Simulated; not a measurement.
# WS2: response to strain, part 2 of 2

WS2 is deformed so: equal xx and yy strain of -1 %. What stress and forces result, by LAPW, PAW and all-electron datasets made for the crystal?

DFT PBE; a database cell (COD). «Crystal datasets» are all-electron PAW datasets made for this crystal. Earlier steps stand in the parts before.

**5. All-electron PAW on datasets made for the crystal**

input.yaml reads:

```yaml
crystal:
  lattice:
    - [1.5632103805, 0.9025199339, 6.16333]
    - [-1.5632103805, 0.9025199339, 6.16333]
    - [0.0, -1.8050398679, 6.16333]
  atoms:
    - { symbol: W, position: [0.0, 0.0, 0.0] }
    - { symbol: S, position: [0.7503, 0.7503, 0.7503] }
    - { symbol: S, position: [0.581, 0.581, 0.581] }
kpoints:
  mp_grid: { grid: [13, 13, 13] }
scf:
  occupations: { method: fermi_dirac, width: 0.08 }
hamiltonian:
  xc: pbe
  pseudopotentials: { kind: all_electron, datasets: crystal }
output:
  forces: true
  stress: true
  eigenvalues: true
  efg: { contact_densities: true }
```

Run with:

```console
> dft run input.yaml --threads 1 --pin off --max-ram 4096MiB --backend cpu --events-out ev --progress --plain --runs-dir out
```

Standard output:

```text
basis.fft_grid_basis auto: the FFT boxes are laid along the combinations [[1, 0, -1], [0, 1, -1], [0, 0, 1]] of the cell's own vectors, 3.126, 3.126 and 6.422 Å long. The dense box has 18×18×40 points. Along the cell's own vectors, as sized, it would have 40×40×40, 4.94 times as many. Of the 6 symmetry operations that the crystal satisfies within crystal.symmetry.tolerance (time reversal apart; of a slab, those that keep its plane) the dense box along the cell's own vectors carries 6, and the one as laid loses 4 of those. basis.fft_grid_basis: typed keeps the cell's own vectors: state it where this run's energies or levels are differenced outside the engine with another run's, or held beside a run that keeps those vectors.
hamiltonian.pseudopotentials.datasets: crystal makes datasets for this crystal and solves the spheres of its atoms anew in each pass: cutoff 300.0 eV, the density's 1200.0 eV; for an error of 0.50 meV an atom under PBE, 1.5 meV for the cell; an energy difference from a run of another recipe may be off by several times the error for the cell, under r2SCAN by more, where some 0.1 meV an atom stays at smaller errors; S in spheres of 1.080 Å, 6 of its electrons in bands; W in spheres of 1.291 Å, 14 of its electrons in bands, 14 on its site; only band paths and densities of states list, in semicore columns, the levels of the semicore shells that are solved separately: 4f of W
band count auto-derived: 19 (N_el = 26.0; filled up to band 13; 17 by the electrons, moments and atoms)
W: output.efg is read without spin–orbit coupling, which moves field gradients at and beside such atoms by some per cent and up to a factor of two; PAW files take it under magnetization.noncollinear and magnetization.spin_orbit
Engine: dft
Pseudopotentials: kind: all_electron
Pseudopotential: W, paw, valence charge 28, recommended cutoff 300 eV (normal), Koelling and Harmon's equation, gaussian nucleus
Pseudopotential: S, paw, valence charge 6, recommended cutoff 300 eV (normal), Koelling and Harmon's equation, gaussian nucleus
Functional definition: PBE
  parameter kappa = 0.804
  parameter beta = 0.06672455060314922
  exchange = pbe_x(kappa = kappa, mu = beta*pi^2/3)
  correlation = pbe_c(beta = beta)
Crystal: 3 atoms, lattice volume = 52.172 Å³
Basis set: ecut = 300 eV, 623 PW (Γ), FFT grids on a1−a3, a2−a3, a3, exchange–correlation on 36×36×80 points (8 copies of the dense FFT grid, shifted against one another)
Bands: 19, of which v1, the nominal top of the filled ones, is band 13 counted from 1 (12 counted from 0)
Symmetry: 6 space group operations
Space group: R3m (ITA 160), of the structure as read, at distance tolerance 3.7e-5 Å
k-points: 231 of 2197 (time reversal used)
Non-local potential: W, projectors of the file, l = 0: 2, l = 1: 2, l = 2: 2
Non-local potential: S, projectors of the file, l = 0: 1, l = 1: 1, l = 2: 2
PAW form: soft (Blöchl's): semilocal exchange-correlation on the pseudo side does not see the compensation charge
PAW one-centre angular grid: W, 590 points (default); XC on its mesh's 1801 points in the sphere
PAW one-centre angular grid: S, 110 points (default); XC on its mesh's 1909 points in the sphere
Initial density: superposition of atomic densities (neutral atoms: chi_scale 0, normalization atom)
Initial wavefunctions: pseudopotential atomic-orbital guess
Functional: x = pbe(κ = 0.804, μ = 0.2195149727645171), c = pbe(β = 0.06672455060314922)
iter 1 solved again at ethr=2.09e-2 eV; its pass at ethr=1.00e-1 eV (dr2=5.42e0 eV) is discarded
SCF iter   1: F=—  HF=-460931.228689 eV  |F-HF|=—  |Δ(HF+E_count)|=         —  Δρ=8.34e-2  dr2=5.47e0  ethr=2.09e-2  ⟨swp⟩=2.1  Hψ=23617  notcnv=0
preconditioner: auto → none  [insulator: Δε(μ)=0.897 eV  Ē_g=10.944 eV  σ=0.080 eV  W_gap=0.99  n_scr=16 (ndim 8)  ℏωp=21.8 eV  f_vac=0.001  D(μ)=0.00/eV (n_scr^D=0)  ε∞_Penn≈5.0]
SCF iter   2: F=—  HF=-460931.291424 eV  |F-HF|=—  |Δ(HF+E_count)|=   6.27e-2  Δρ=7.45e-2  dr2=8.99e0  ethr=2.09e-2  ⟨swp⟩=3.8  Hψ=12406  notcnv=0  defer=4
SCF iter   3: F=—  HF=-460930.152510 eV  |F-HF|=—  |Δ(HF+E_count)|=    1.14e0  Δρ=3.29e-2  dr2=1.35e0  ethr=2.09e-2  ⟨swp⟩=3.6  Hψ=11207  notcnv=0  defer=7
iter 4 solved again at ethr=2.03e-4 eV; its pass at ethr=5.18e-3 eV (dr2=5.29e-2 eV) is discarded
SCF iter   4: F=—  HF=-460929.948502 eV  |F-HF|=—  |Δ(HF+E_count)|=   2.04e-1  Δρ=1.01e-2  dr2=5.05e-2  ethr=2.03e-4  ⟨swp⟩=2.8  Hψ=19756  notcnv=0  defer=12
SCF iter   5: F=—  HF=-460929.944323 eV  |F-HF|=—  |Δ(HF+E_count)|=   4.18e-3  Δρ=2.25e-3  dr2=5.37e-3  ethr=1.94e-4  ⟨swp⟩=3.1  Hψ=9424  notcnv=0  defer=5
SCF iter   6: F=—  HF=-460929.944552 eV  |F-HF|=—  |Δ(HF+E_count)|=   2.28e-4  Δρ=1.20e-3  dr2=1.14e-3  ethr=2.07e-5  ⟨swp⟩=2.9  Hψ=7833  notcnv=0  defer=1
SCF iter   7: F=—  HF=-460929.944378 eV  |F-HF|=—  |Δ(HF+E_count)|=   1.74e-4  Δρ=3.58e-4  dr2=7.09e-5  ethr=4.38e-6  ⟨swp⟩=2.8  Hψ=9298  notcnv=0  defer=1
SCF iter   8: F=—  HF=-460929.944386 eV  |F-HF|=—  |Δ(HF+E_count)|=   8.56e-6  Δρ=1.24e-4  dr2=1.26e-5  ethr=2.73e-7  ⟨swp⟩=3.0  Hψ=8598  notcnv=0  defer=1
SCF iter   9: F=—  HF=-460929.944386 eV  |F-HF|=—  |Δ(HF+E_count)|=   3.59e-7  Δρ=5.07e-5  dr2=2.74e-6  ethr=4.83e-8  ⟨swp⟩=3.0  Hψ=8780  notcnv=0  defer=1
SCF iter  10: F=—  HF=-460929.944386 eV  |F-HF|=—  |Δ(HF+E_count)|=   4.36e-7  Δρ=1.90e-5  dr2=3.52e-7  ethr=1.05e-8  ⟨swp⟩=2.0  Hψ=7402  notcnv=0
SCF iter  11: F=-460929.944385 eV  HF=-460929.944386 eV  |F-HF|=2.26e-8  |Δ(HF+E_count)|=   5.75e-8  Δρ=4.92e-6  dr2=2.51e-8  ethr=1.36e-9  ⟨swp⟩=3.0  Hψ=7816  notcnv=0
SCF 1 converged in 11 iterations: F = -460929.944387 eV  dr2 = 2.51e-8
  Residual-converged pass: ⟨swp⟩=3.5  Hψ=9815  notcnv=0  max |occ|·‖R‖ = 6.4e-6 eV (tolerance 6.5e-6 eV)  dr2=2.43e-8  dr2_onsite=1.28e-8  max |Δocc| = 1.2e-8
SCF converged after 11 iterations
Free energy (F): -460929.944387 eV
Harris-Foulkes:  -460929.944387 eV  (|F-HF|=2.26e-8)
Internal energy: -460929.944365 eV  (E = F + TS)
E sigma→0 (E₀):  -460929.944376 eV
Entropy (-TS):   -0.000022 eV (-0.007 meV/atom)
Past the cutoff: the bands carry plane waves up to 1.75 times it, of which those up to 1.5 times it add -0.000175 eV an atom, each by itself; the spheres take 0.000089 eV an atom off the energy for waves past 1.75 times it
By the cutoff:   a pressure is off by up to 0.005 GPa (1.2 times the spheres' own share and the shells' term, over an atom's volume, and 0.004 GPa: a bound that held against runs at twice the plane waves)
Past the cutoffs: a stress includes 0.0013 GPa for waves and charges beyond them, in addition to the slope of what the spheres take
In the spheres:  the bands' charges fall short by 1.4e-7 e at most (sound up to 1e-3), those of shells solved beside the bands by 4.5e-8 e (sound up to 5e-4)
Fermi energy:    15.134105 eV
--- Per-component energies (eV) ---
  The terms above E_closure are by the made datasets' own strengths, without shells solved beside the bands.
--- Forces (eV/Å), atoms counted from 1 ---
  atom   1  W      0.00000000     0.00000000    -0.63953342
  atom   2  S     -0.00000000    -0.00000000     0.76537343
  atom   3  S      0.00000000     0.00000000    -0.12586608
  max |Σ_I F_I| component: 2.61e-5 eV/Å
--- Stress (GPa, compression-positive) ---
        8.581879       0.000000      -0.000000
        0.000000       8.581879       0.000000
       -0.000000       0.000000       7.497218
  P = ⅓ Tr σ = 8.2203 GPa (82.203 kbar)
  It holds what live shells' own plane waves past their cutoff add
--- PAW observables at the nuclei: V_zz in 10²¹ V/m², potentials from the cell's mean, atoms counted from 1 ---
  atom   1  W  V_zz =   -16.602290   η = 0.0000   by run symmetry: allowed
            electrostatic potential = -14806.479482 V   contact ρ = 8817654.550484 e/Å³
  atom   2  S  V_zz =    -4.872598   η = 0.0000   by run symmetry: allowed
            electrostatic potential = -1638.951562 V   contact ρ = 19788.282116 e/Å³
  atom   3  S  V_zz =    -4.082113   η = 0.0000   by run symmetry: allowed
            electrostatic potential = -1638.938583 V   contact ρ = 19788.821896 e/Å³
--- Band table (eV; the first three rows and the last of 231) ---
  k-point 0: bands = ["-59.8020", "-24.1417", "-23.9272", "-23.9272", "-1.0935", "0.9360", "6.9228", "11.1758", "11.1758", "12.4636", "12.4636", "13.0576", "13.4106", "16.9925", "16.9925", "17.3331", "17.3331"]
  k-point 1: bands = ["-59.8007", "-24.1373", "-23.9511", "-23.9327", "-0.9871", "0.9668", "7.0530", "10.9085", "11.2797", "12.0097", "12.2962", "13.1887", "13.4962", "16.8712", "17.0790", "17.1127", "17.3144"]
  k-point 2: bands = ["-59.7973", "-24.1252", "-24.0169", "-23.9479", "-0.6809", "1.0556", "7.4131", "10.2697", "11.2572", "11.5593", "11.9081", "13.1381", "13.4723", "16.3392", "16.9941", "17.1388", "17.6726"]
  k-point 230: bands = ["-59.8007", "-24.1374", "-23.9511", "-23.9327", "-0.7649", "0.5492", "8.0727", "10.6185", "10.8958", "11.2633", "12.3291", "12.4901", "14.5013", "16.9887", "17.0544", "17.1108", "17.3314"]
```

Run time: 2.1 min. Hardware: 1 thread of Arm Neoverse V1, shared host; peak memory 2.3 GiB.

Result: pressure 8.22 GPa; gap on the k mesh 1.08 eV (an odd mesh misses the zone boundary); largest force 0.765 eV/Å; Vzz W1 -16.60 (η = 0.00), S2 -4.87 (η = 0.00), S3 -4.08 (η = 0.00) (10²¹ V/m²).

**6. Stress and forces compared**

Stress (GPa, compression positive):

```csv
method,xx,yy,zz,yz,xz,xy
LAPW,8.59,8.59,7.50,0.00,0.00,0.00
PAW,8.53,8.53,7.47,0.00,0.00,0.00
crystal datasets,8.58,8.58,7.50,0.00,0.00,0.00
```

Forces (eV/Å):

| atom | LAPW x | LAPW y | LAPW z | PAW x | PAW y | PAW z | crystal datasets x | crystal datasets y | crystal datasets z |
| --- | --- | --- | --- | --- | --- | --- | --- | --- | --- |
| W1 | 0.000 | 0.000 | -0.640 | 0.000 | 0.000 | -0.640 | 0.000 | 0.000 | -0.640 |
| S2 | 0.000 | 0.000 | 0.765 | 0.000 | 0.000 | 0.763 | 0.000 | 0.000 | 0.765 |
| S3 | 0.000 | 0.000 | -0.126 | 0.000 | 0.000 | -0.123 | 0.000 | 0.000 | -0.126 |

| method | pressure (GPa) | gap on the k mesh (eV) | largest force (eV/Å) | Vzz W1 (10²¹ V/m²) | Vzz S2 (10²¹ V/m²) | Vzz S3 (10²¹ V/m²) | SCF cycles, all passes |
| --- | --- | --- | --- | --- | --- | --- | --- |
| LAPW | 8.22 | 1.08 | 0.765 | – | – | – | 10 |
| PAW | 8.17 | 1.08 | 0.763 | -17.04 | -4.86 | -4.07 | 8 |
| crystal datasets | 8.22 | 1.08 | 0.765 | -16.60 | -4.87 | -4.08 | 11 |

**7. What came out**

What follows sums up all 2 parts.

| quantity | value |
| --- | --- |
| pressure | LAPW 8.22, PAW 8.17, crystal datasets 8.22 GPa |
| largest shear or deviatoric stress (LAPW) | 0.72 GPa |

The largest part of the stress beyond the pressure is 0.72 GPa in size, in the zz component; the atoms are carried along and not relaxed. No run of the undeformed cell stands beside it, so the pressure holds what the given cell had before the change. PAW: stress within 0.06 GPa of LAPW, forces within 3 meV/Å. Crystal datasets: stress within 0.01 GPa of LAPW, forces within 1 meV/Å. Spin-orbit coupling is left out, though the cell holds W; in elements this heavy it can shift bands and gaps by tenths of an eV.
